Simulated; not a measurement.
# CrTe2 (P-3m1): from the first guess to the electronic structure, part 2 of 3

What volume does CrTe2 (P-3m1) take, and is it a metal or an insulator at this level? The pressure is brought towards zero step by step, and the electronic structure follows.

DFT PBE, scalar-relativistic, plane waves, PAW. Earlier steps stand in the parts before. The runs add the D3(BJ) dispersion term to the functional named. Spin polarisation is switched off on purpose; where the compound carries moments, volume, stiffness and gap are then not the real material's.

**3. Relaxing cell and atoms once more, on the mesh of the new cell**

File input.yaml:

```yaml
crystal:
  lattice:
    - [3.5376762402, 0.0, 0.0]
    - [-1.7688381201, 3.0637174943, 0.0]
    - [0.0, 0.0, 6.2257861386]
  atoms:
    - { symbol: Cr, position: [0.0, 0.0, 0.5] }
    - { symbol: Te, position: [0.3333333333, 0.6666666667, 0.2349314202] }
    - { symbol: Te, position: [0.6666666667, 0.3333333333, 0.7650685798] }
basis:
  ecutwfc: 420
  ecutrho_ratio: 4
kpoints:
  mp_grid: { grid: [12, 12, 6] }
hamiltonian:
  xc: pbe
  dispersion: d3bj
scf:
  occupations: { method: gaussian, width: 0.05 }
output:
  forces: true
  stress: true
  eigenvalues: true
relax:
  f_tol: 0.01
  max_steps: 30
  cell: { stress_tol: 0.04 }
```

Launch:

```
dft run input.yaml --threads 1 --pin off --max-ram 2560MiB --backend cpu --events-out ev --progress --plain --runs-dir out
```

Standard output:

```text
Warning: RAYON_NUM_THREADS=1 ignored (pool sized by the plan → 1); use --threads N
Engine: dft, x86_64-unknown-linux-gnu
Pseudopotentials: kind: paw
Pseudopotential: Cr, paw, valence charge 14, recommended cutoff 420 eV (normal), Cr.paw
Pseudopotential: Te, paw, valence charge 16, recommended cutoff 420 eV (normal), Te.paw
Functional definition: PBE
  parameter kappa = 0.804
  parameter beta = 0.06672455060314922
  exchange = pbe_x(kappa = kappa, mu = beta*pi^2/3)
  correlation = pbe_c(beta = beta)
Crystal: 3 atoms, lattice volume = 67.478 Å³
Basis set: ecut = 420 eV, 1299 PW (Γ), exchange–correlation on 48×48×90 points (8 copies of the dense FFT grid, shifted against one another)
Bands: 28, of which v1, the nominal top of the filled ones, is band 23 counted from 1 (22 counted from 0)
Symmetry: 12 space group operations
Space group: P-3m1 (ITA 164), of the structure as read, at distance tolerance 4.1e-5 Å
k-points: 100 of 864
Non-local potential: Cr, projectors of the file, l = 0: 3, l = 1: 2, l = 2: 3, l = 3: 1
Non-local potential: Te, projectors of the file, l = 0: 2, l = 1: 2, l = 2: 2, l = 3: 2
PAW form: soft (Blöchl's): semilocal exchange-correlation on the pseudo side does not see the compensation charge
PAW one-centre angular grid: Cr, 590 points (default); XC on 64 Gauss nodes
PAW one-centre angular grid: Te, 590 points (default); XC on 64 Gauss nodes
Initial density: superposition of atomic densities (neutral atoms: chi_scale 0, normalization atom), corrected by the library's trained network
Initial wavefunctions: pseudopotential atomic-orbital guess
Functional: x = pbe(κ = 0.804, μ = 0.2195149727645171), c = pbe(β = 0.06672455060314922)
SCF iter   1: F=—  HF=-17339.242983 eV  |F-HF|=—  |Δ(HF+E_count)|=         —  Δρ=4.47e-3  dr2=5.10e-3  ethr=1.77e-3  ⟨swp⟩=5.9  Hψ=11708  notcnv=0
preconditioner: auto → Kerker (q_TF=auto, 2.560 Å⁻¹)  [metal: Δε(μ)=0.029 eV  Ē_g=6.806 eV  σ=0.050 eV  W_gap=0.31  n_scr=22 (ndim 8)  ℏωp=19.2 eV  f_vac=0.006  D(μ)=2.81/eV (n_scr^D=22)]
SCF iter   2: F=—  HF=-17339.243044 eV  |F-HF|=—  |Δ(HF+E_count)|=   6.06e-5  Δρ=1.93e-3  dr2=2.24e-3  ethr=1.11e-5  ⟨swp⟩=2.0  Hψ=4052  notcnv=0  defer=3
SCF iter   3: F=—  HF=-17339.243124 eV  |F-HF|=—  |Δ(HF+E_count)|=   7.98e-5  Δρ=1.33e-3  dr2=1.10e-3  ethr=4.86e-6  ⟨swp⟩=1.0  Hψ=2750  notcnv=0  defer=3
SCF iter   4: F=—  HF=-17339.243091 eV  |F-HF|=—  |Δ(HF+E_count)|=   3.23e-5  Δρ=3.30e-4  dr2=2.15e-4  ethr=2.40e-6  ⟨swp⟩=2.0  Hψ=3313  notcnv=0  defer=3
SCF iter   5: F=—  HF=-17339.243070 eV  |F-HF|=—  |Δ(HF+E_count)|=   2.16e-5  Δρ=9.39e-5  dr2=1.56e-5  ethr=4.68e-7  ⟨swp⟩=2.0  Hψ=3266  notcnv=0  defer=3
SCF iter   6: F=—  HF=-17339.243086 eV  |F-HF|=—  |Δ(HF+E_count)|=   1.59e-5  Δρ=3.51e-5  dr2=1.02e-6  ethr=3.39e-8  ⟨swp⟩=2.0  Hψ=3459  notcnv=0  defer=3
SCF iter   7: F=-17339.243086 eV  HF=-17339.243086 eV  |F-HF|=3.06e-8  |Δ(HF+E_count)|=   5.96e-7  Δρ=8.15e-6  dr2=5.94e-8  ethr=2.17e-10  ⟨swp⟩=5.9  Hψ=12052  notcnv=0
WARN: dispersion: an atom stands within reach of a switch of its C6 between two reference coordination numbers of its element: through that C6 alone, e_disp changes by 0.025 eV or more while the distances to its neighbours run over a stretch of 0.05 Å that contains this geometry (sites counted from 0 in the run's list of atoms or, in a supercell that it derives, in that cell's: here a list of 3) — site 0 (Cr): coordination number 6.153 (about 5.97 to 6.33 with every neighbour 0.05 Å farther or nearer), switch near 6.223 between the references 1.827 (weight 0.99) and 10.619 (weight 0.01), e_disp changing by some 0.26 eV. This is how the published method behaves, and the energy and the forces stay consistent. Where you compare this geometry's total energy with another's, compare their components.e_disp too, and, where the geometries are yours to choose, keep both on one side of the switch, which a site's coordination number tells: a relaxation that ends in reach of it can search the other side under relax.adjacent_minimum: search, except where no move that the cell, the constraints and the symmetry allow carries the atom there
SCF 1 converged in 7 iterations: F = -17339.243086 eV  dr2 = 5.94e-8
relax step   1: F+E_penalty+E_count = -17339.24308627 eV  Δ(F+E_penalty+E_count) = +0.000e0 eV  max|allowed force component| = 3.044e-3 eV/Å  Δτ_max = 0.0000 Å  P = +0.012 GPa  Ω = 67.478 Å³  (7 SCF iters, dr2 threshold 1.00e-7 eV, accepted)
Crystal: 3 atoms, lattice volume = 67.494 Å³
Initial density: handed on by an earlier stage of this run
Initial wavefunctions: those handed on with the density
iter 1 solved again at ethr=4.06e-8 eV; its pass at ethr=3.10e-3 eV (dr2=1.87e-5 eV) is discarded
SCF iter   1: F=—  HF=-17339.243082 eV  |F-HF|=—  |Δ(HF+E_count)|=         —  Δρ=1.74e-4  dr2=1.52e-5  ethr=4.06e-8  ⟨swp⟩=2.8  Hψ=13994  notcnv=0
preconditioner: auto → Kerker (q_TF=auto, 2.559 Å⁻¹)  [metal: Δε(μ)=0.004 eV  Ē_g=6.804 eV  σ=0.050 eV  W_gap=0.05  n_scr=22 (ndim 8)  ℏωp=19.2 eV  f_vac=0.007  D(μ)=3.01/eV (n_scr^D=22)]
SCF iter   2: F=—  HF=-17339.243088 eV  |F-HF|=—  |Δ(HF+E_count)|=   6.62e-6  Δρ=9.16e-5  dr2=4.91e-6  ethr=3.30e-8  ⟨swp⟩=1.0  Hψ=2801  notcnv=0
SCF iter   3: F=—  HF=-17339.243087 eV  |F-HF|=—  |Δ(HF+E_count)|=   9.64e-7  Δρ=5.44e-5  dr2=2.26e-6  ethr=1.07e-8  ⟨swp⟩=1.1  Hψ=2808  notcnv=0
SCF iter   4: F=—  HF=-17339.243087 eV  |F-HF|=—  |Δ(HF+E_count)|=   6.42e-7  Δρ=1.09e-5  dr2=1.04e-7  ethr=4.92e-9  ⟨swp⟩=2.0  Hψ=3670  notcnv=0
iter 5 did not close the SCF: its close was put off for the readings that it lacked (scf_convergence_deferred on its scf_iter line)
SCF iter   5: F=-17339.243087 eV  HF=-17339.243087 eV  |F-HF|=1.57e-9  |Δ(HF+E_count)|=   5.14e-9  Δρ=3.12e-6  dr2=1.02e-8  ethr=2.26e-10  ⟨swp⟩=2.4  Hψ=4071  notcnv=0
SCF iter   6: F=-17339.243087 eV  HF=-17339.243087 eV  |F-HF|=7.28e-11  |Δ(HF+E_count)|=  9.06e-10  Δρ=6.78e-7  dr2=6.67e-10  ethr=2.23e-11  ⟨swp⟩=3.7  Hψ=10735  notcnv=0
WARN: dispersion: an atom stands within reach of a switch of its C6 between two reference coordination numbers of its element: through that C6 alone, e_disp changes by 0.025 eV or more while the distances to its neighbours run over a stretch of 0.05 Å that contains this geometry (sites counted from 0 in the run's list of atoms or, in a supercell that it derives, in that cell's: here a list of 3) — site 0 (Cr): coordination number 6.156 (about 5.98 to 6.33 with every neighbour 0.05 Å farther or nearer), switch near 6.223 between the references 1.827 (weight 0.99) and 10.619 (weight 0.01), e_disp changing by some 0.25 eV. This is how the published method behaves, and the energy and the forces stay consistent. Where you compare this geometry's total energy with another's, compare their components.e_disp too, and, where the geometries are yours to choose, keep both on one side of the switch, which a site's coordination number tells: a relaxation that ends in reach of it can search the other side under relax.adjacent_minimum: search, except where no move that the cell, the constraints and the symmetry allow carries the atom there
SCF 2 converged in 6 iterations: F = -17339.243087 eV  dr2 = 6.67e-10
relax step   2: F+E_penalty+E_count = -17339.24308673 eV  Δ(F+E_penalty+E_count) = -4.569e-7 eV  max|allowed force component| = 1.626e-2 eV/Å  Δτ_max = 0.0006 Å  P = +0.249 GPa  Ω = 67.494 Å³  energy of the carried Pulay correction = -4.036e-6 eV  (6 SCF iters, dr2 threshold 1.85e-8 eV, accepted)
Crystal: 3 atoms, lattice volume = 68.122 Å³
Basis set: ecut = 420 eV, 1323 PW (Γ), exchange–correlation on 48×48×90 points (8 copies of the dense FFT grid, shifted against one another)
iter 1 solved again at ethr=1.33e-5 eV; its pass at ethr=3.10e-3 eV (dr2=6.13e-3 eV) is discarded
SCF iter   1: F=—  HF=-17339.239890 eV  |F-HF|=—  |Δ(HF+E_count)|=         —  Δρ=2.06e-3  dr2=5.39e-3  ethr=1.33e-5  ⟨swp⟩=1.5  Hψ=13946  notcnv=0
preconditioner: auto → Kerker (q_TF=auto, 2.555 Å⁻¹)  [metal: Δε(μ)=0.030 eV  Ē_g=6.764 eV  σ=0.050 eV  W_gap=0.32  n_scr=22 (ndim 8)  ℏωp=19.1 eV  f_vac=0.007  D(μ)=3.02/eV (n_scr^D=22)]
SCF iter   2: F=—  HF=-17339.239555 eV  |F-HF|=—  |Δ(HF+E_count)|=   3.35e-4  Δρ=1.10e-3  dr2=1.97e-3  ethr=1.17e-5  ⟨swp⟩=1.0  Hψ=2800  notcnv=0
SCF iter   3: F=—  HF=-17339.239435 eV  |F-HF|=—  |Δ(HF+E_count)|=   1.20e-4  Δρ=7.03e-4  dr2=2.41e-4  ethr=4.27e-6  ⟨swp⟩=1.0  Hψ=2801  notcnv=0
SCF iter   4: F=—  HF=-17339.239372 eV  |F-HF|=—  |Δ(HF+E_count)|=   6.35e-5  Δρ=1.30e-4  dr2=2.54e-5  ethr=5.24e-7  ⟨swp⟩=1.4  Hψ=2881  notcnv=0
SCF iter   5: F=—  HF=-17339.239379 eV  |F-HF|=—  |Δ(HF+E_count)|=   7.10e-6  Δρ=6.05e-5  dr2=2.98e-6  ethr=5.52e-8  ⟨swp⟩=2.0  Hψ=3519  notcnv=0
SCF iter   6: F=—  HF=-17339.239379 eV  |F-HF|=—  |Δ(HF+E_count)|=   3.49e-7  Δρ=1.44e-5  dr2=4.65e-7  ethr=6.49e-9  ⟨swp⟩=2.0  Hψ=3369  notcnv=0
SCF iter   7: F=-17339.239379 eV  HF=-17339.239379 eV  |F-HF|=8.73e-9  |Δ(HF+E_count)|=   3.04e-8  Δρ=4.99e-6  dr2=3.37e-8  ethr=4.42e-10  ⟨swp⟩=6.1  Hψ=11059  notcnv=0
WARN: dispersion: an atom stands within reach of a switch of its C6 between two reference coordination numbers of its element: through that C6 alone, e_disp changes by 0.025 eV or more while the distances to its neighbours run over a stretch of 0.05 Å that contains this geometry (sites counted from 0 in the run's list of atoms or, in a supercell that it derives, in that cell's: here a list of 3) — site 0 (Cr): coordination number 6.138 (about 5.95 to 6.32 with every neighbour 0.05 Å farther or nearer), switch near 6.223 between the references 1.827 (weight 1.00) and 10.619 (weight 0.00), e_disp changing by some 0.25 eV. This is how the published method behaves, and the energy and the forces stay consistent. Where you compare this geometry's total energy with another's, compare their components.e_disp too, and, where the geometries are yours to choose, keep both on one side of the switch, which a site's coordination number tells: a relaxation that ends in reach of it can search the other side under relax.adjacent_minimum: search, except where no move that the cell, the constraints and the symmetry allow carries the atom there
SCF 3 converged in 7 iterations: F = -17339.239379 eV  dr2 = 3.37e-8
relax step   3: F+E_penalty+E_count = -17339.23937932 eV  Δ(F+E_penalty+E_count) = +3.707e-3 eV  max|allowed force component| = 2.030e-1 eV/Å  Δτ_max = 0.0001 Å  P = -1.556 GPa  Ω = 68.122 Å³  energy of the carried Pulay correction = -1.497e-4 eV  (7 SCF iters, dr2 threshold 2.03e-7 eV, rejected (line search))
[... 16 lines left out ...]
relax step   4: F+E_penalty+E_count = -17339.24308792 eV  Δ(F+E_penalty+E_count) = -1.189e-6 eV  max|allowed force component| = 1.507e-3 eV/Å  Δτ_max = 0.0015 Å  P = -0.067 GPa  Ω = 67.600 Å³  energy of the carried Pulay correction = -2.848e-5 eV  (11 SCF iters, accepted)
[... 11 lines left out ...]
relax step   5: F+E_penalty+E_count = -17339.24310581 eV  Δ(F+E_penalty+E_count) = -1.789e-5 eV  max|allowed force component| = 6.708e-4 eV/Å  Δτ_max = 0.0009 Å  P = -0.006 GPa  Ω = 67.553 Å³  energy of the carried Pulay correction = -1.754e-5 eV  (6 SCF iters, dr2 threshold 1.28e-8 eV, accepted)
Initial wavefunctions: pseudopotential atomic-orbital guess (no wavefunctions were taken with the density)
iter 1 solved again at ethr=8.88e-8 eV; its pass at ethr=3.10e-3 eV (dr2=4.09e-5 eV) is discarded
SCF iter   1: F=—  HF=-17339.243017 eV  |F-HF|=—  |Δ(HF+E_count)|=         —  Δρ=1.24e-4  dr2=2.18e-7  ethr=8.88e-8  ⟨swp⟩=3.9  Hψ=18791  notcnv=0
SCF iter   2: F=—  HF=-17339.243098 eV  |F-HF|=—  |Δ(HF+E_count)|=   8.12e-5  Δρ=6.31e-5  dr2=5.61e-8  ethr=4.74e-10  ⟨swp⟩=2.5  Hψ=4449  notcnv=0
SCF iter   3: F=—  HF=-17339.243123 eV  |F-HF|=—  |Δ(HF+E_count)|=   2.49e-5  Δρ=2.55e-6  dr2=2.14e-9  ethr=1.22e-10  ⟨swp⟩=1.1  Hψ=2811  notcnv=0
SCF iter   4: F=—  HF=-17339.243123 eV  |F-HF|=—  |Δ(HF+E_count)|=   1.24e-9  Δρ=3.35e-7  dr2=1.46e-10  ethr=4.65e-12  ⟨swp⟩=1.4  Hψ=3089  notcnv=0
SCF iter   5: F=—  HF=-17339.243123 eV  |F-HF|=—  |Δ(HF+E_count)|=  1.46e-11  Δρ=2.26e-7  dr2=7.73e-11  ethr=1.00e-12  ⟨swp⟩=1.1  Hψ=2805  notcnv=0
iter 6 did not close the SCF: its close was put off for the readings that it lacked (scf_convergence_deferred on its scf_iter line)
SCF iter   6: F=-17339.243123 eV  HF=-17339.243123 eV  |F-HF|=7.28e-12  |Δ(HF+E_count)|=  2.91e-11  Δρ=1.49e-7  dr2=1.39e-11  ethr=1.00e-12  ⟨swp⟩=1.0  Hψ=2800  notcnv=0
SCF iter   7: F=-17339.243123 eV  HF=-17339.243123 eV  |F-HF|=0.00e0  |Δ(HF+E_count)|=  3.64e-12  Δρ=3.30e-8  dr2=5.66e-13  ethr=1.00e-12  ⟨swp⟩=5.2  Hψ=12210  notcnv=0
WARN: dispersion: an atom stands within reach of a switch of its C6 between two reference coordination numbers of its element: through that C6 alone, e_disp changes by 0.025 eV or more while the distances to its neighbours run over a stretch of 0.05 Å that contains this geometry (sites counted from 0 in the run's list of atoms or, in a supercell that it derives, in that cell's: here a list of 3) — site 0 (Cr): coordination number 6.153 (about 5.97 to 6.33 with every neighbour 0.05 Å farther or nearer), switch near 6.223 between the references 1.827 (weight 0.99) and 10.619 (weight 0.01), e_disp changing by some 0.25 eV. This is how the published method behaves, and the energy and the forces stay consistent. Where you compare this geometry's total energy with another's, compare their components.e_disp too, and, where the geometries are yours to choose, keep both on one side of the switch, which a site's coordination number tells: a relaxation that ends in reach of it can search the other side under relax.adjacent_minimum: search, except where no move that the cell, the constraints and the symmetry allow carries the atom there
SCF 6 converged in 7 iterations: F = -17339.243123 eV  dr2 = 5.66e-13
relax step   6: F+E_penalty+E_count = -17339.24312282 eV  Δ(F+E_penalty+E_count) = -1.701e-5 eV  max|allowed force component| = 6.702e-4 eV/Å  Δτ_max = 0.0000 Å  P = -0.006 GPa  Ω = 67.553 Å³  stress off target by 6.73e-3 GPa  SCF on the basis re-selected at this cell (its energy is not comparable with the rows above)  (7 SCF iters)
basis re-selected at this cell: Δ(F+E_penalty+E_count) = -1.701e-5 eV, ΔP = +0.000 GPa vs the last step (what re-selecting the basis moved, of the pressure what is left beyond the Pulay correction that the steps carried, after the strain that the cell walked since its last selection, with what the two solves' SCF thresholds leave and, on support functions, any second-order correction that the steps lacked; it is no measure of the basis error at this ecutwfc). This SCF's stress stands 6.73e-3 GPa from its target on what of the cell is left free (relax.cell.stress_tol is 4.00e-2 GPa) and its largest allowed force component is 6.70e-4 eV/Å (relax.f_tol is 1.00e-2 eV/Å): within both
SCF converged after 7 iterations
Free energy (F): -17339.243123 eV
Harris-Foulkes:  -17339.243123 eV  (|F-HF|=0.00e0)
Internal energy: -17339.239363 eV  (E = F + TS)
E sigma→0 (E₀):  -17339.241243 eV
Entropy (-TS):   -0.003760 eV (-1.253 meV/atom)
Fermi energy:    13.011838 eV
--- Per-component energies (eV) ---
  E_band       = -632.701944
  E_kinetic    = 707.270703
  E_local      = -3907.675455  (includes V_loc(G=0)·N_el)
  E_nonlocal   = -539.573369
  E_hartree    = 2248.497775
  E_xc         = -389.086640
  E_vxc        = -387.664837  (∫ρ·V_xc dr)
  E_paw        = -10521.462597  (= ΣΔE_a)
  E_vpaw       = -1002.054569  (= ΣTr[D̂ρ^β])
  E_aug_tail   = 0.000001  (compensation charges beyond the density's cutoff)
  E_ewald      = -4935.460484
  E_disp       = -1.749295  (pairwise vdW)
  E_smearing   = -0.003760  (= −TS)
  E_closure    = -0.000000  (closes the sum)
  Σ components = -17339.243123   (vs F -17339.243123, Δ=0.00e0)
--- Forces (eV/Å), atoms counted from 1 ---
  atom   1  Cr     0.00000000     0.00000000     0.00000000
  atom   2  Te    -0.00000000    -0.00000000     0.00067025
  atom   3  Te     0.00000000     0.00000000    -0.00067025
  max |Σ_I F_I| component: 2.31e-18 eV/Å
--- Stress (GPa, compression-positive) ---
       -0.006725       0.000000      -0.000000
        0.000000      -0.006725      -0.000000
        0.000000      -0.000000      -0.003500
  P = ⅓ Tr σ = -0.0056 GPa (-0.056 kbar)
--- Band table (eV; the first three rows and the last of 100) ---
  k-point 0: bands = ["-58.7639", "-30.1804", "-30.1804", "-30.0735", "-24.1620", "-24.1620", "-24.1582", "-24.1582", "-24.1167", "-24.1167", "-24.1066", "-24.1066", "-24.1008", "-24.0960", "-0.7362", "1.1783", "6.4864", "10.8198", "10.8198", "12.2418", "12.3790", "12.3790", "13.5377", "14.5320", "14.5320", "15.8310", "15.8310", "18.7060"]
  k-point 1: bands = ["-58.7639", "-30.1804", "-30.1804", "-30.0736", "-24.1618", "-24.1618", "-24.1583", "-24.1583", "-24.1161", "-24.1161", "-24.1073", "-24.1073", "-24.1005", "-24.0964", "-0.6476", "0.9779", "6.8662", "10.8342", "10.8342", "11.8316", "12.3771", "12.3771", "13.3397", "14.4035", "14.4035", "15.9889", "15.9889", "18.7900"]
  k-point 2: bands = ["-58.7639", "-30.1804", "-30.1804", "-30.0736", "-24.1614", "-24.1614", "-24.1586", "-24.1586", "-24.1144", "-24.1144", "-24.1093", "-24.1093", "-24.0996", "-24.0972", "-0.3891", "0.5215", "7.8467", "10.6612", "10.8638", "10.8638", "12.3734", "12.3734", "13.1803", "14.1966", "14.1966", "16.2603", "16.2603", "19.0251"]
  k-point 99: bands = ["-58.7621", "-30.1969", "-30.1969", "-30.0729", "-24.1501", "-24.1498", "-24.1498", "-24.1473", "-24.1165", "-24.1159", "-24.1159", "-24.1140", "-24.0856", "-24.0856", "2.2005", "2.2005", "7.9190", "7.9190", "8.3326", "8.7254", "10.7116", "10.7116", "12.9344", "12.9344", "13.0234", "15.2991", "15.2991", "18.3906"]
--- Relaxed structure (5 steps of the walk, 4 accepted, 1 SCFs on fresh bases) ---
  F+E_penalty+E_count = -17339.24312282 eV   max|allowed force component| = 6.702e-4 eV/Å   (the final SCF, on the basis selected at the relaxed cell)
  cell:  # Å, volume = 67.5526 Å³
    - [3.5361535473019328, 1.1156988314409151e-34, -5.578494157204576e-35]
    - [-1.7680767736509664, 3.0623988036459315, 3.543998488195233e-32]
    - [-3.1906300925139095e-33, 7.176463377315902e-32, 6.238059037640213]
  atoms:
    - { symbol: Cr, position: [-6.308864320108441e-36, 0.0, 0.49999999999999994] }
    - { symbol: Te, position: [0.33333333333333326, 0.6666666666666665, 0.23511332433544344] }
    - { symbol: Te, position: [0.6666666666666665, 0.33333333333333326, 0.7648866756645566] }
```

It took 47 s on 1 thread of AMD EPYC 7B13 (Zen 3), shared host; peak memory 0.52 GiB.

Relaxation path:

| step | energy from step 1 (meV/atom) | largest force component (eV/Å) | pressure (GPa) | volume (Å³/atom) |
| --- | --- | --- | --- | --- |
| 1 | 0.0 | 0.003 | 0.01 | 22.493 |
| 2 | 0.0 | 0.016 | 0.25 | 22.498 |
| 3 | 1.2 | 0.203 | -1.56 | 22.707 |
| 4 | 0.0 | 0.002 | -0.07 | 22.533 |
| 5 | 0.0 | 0.001 | -0.01 | 22.518 |
| 6 | 0.0 | 0.001 | -0.01 | 22.518 |

Step 1 is the start. Step 3 was tried and not accepted. Step 6 repeats the geometry before it on a plane-wave basis chosen anew for the final cell, which leaves the energy as it was. The run keeps the 12 symmetry operations that it found, so it can't reach a distortion that breaks them.

Result: volume 22.518 Å³/atom, pressure -0.01 GPa, metallic.

**4. The cell, before and after**

The cell before and after:

| cell as typed | before | after | change |
| --- | --- | --- | --- |
| a (Å) | 3.863 | 3.536 | -8.5 % |
| b (Å) | 3.863 | 3.536 | -8.5 % |
| c (Å) | 6.200 | 6.238 | +0.6 % |
| volume (Å³/atom) | 26.710 | 22.518 | -15.7 % |
| shortest distance (Å) | 2.709 | 2.626 | -3.0 % |
| space group | P-3m1 | P-3m1 | same |

[end of part 2 of 3]
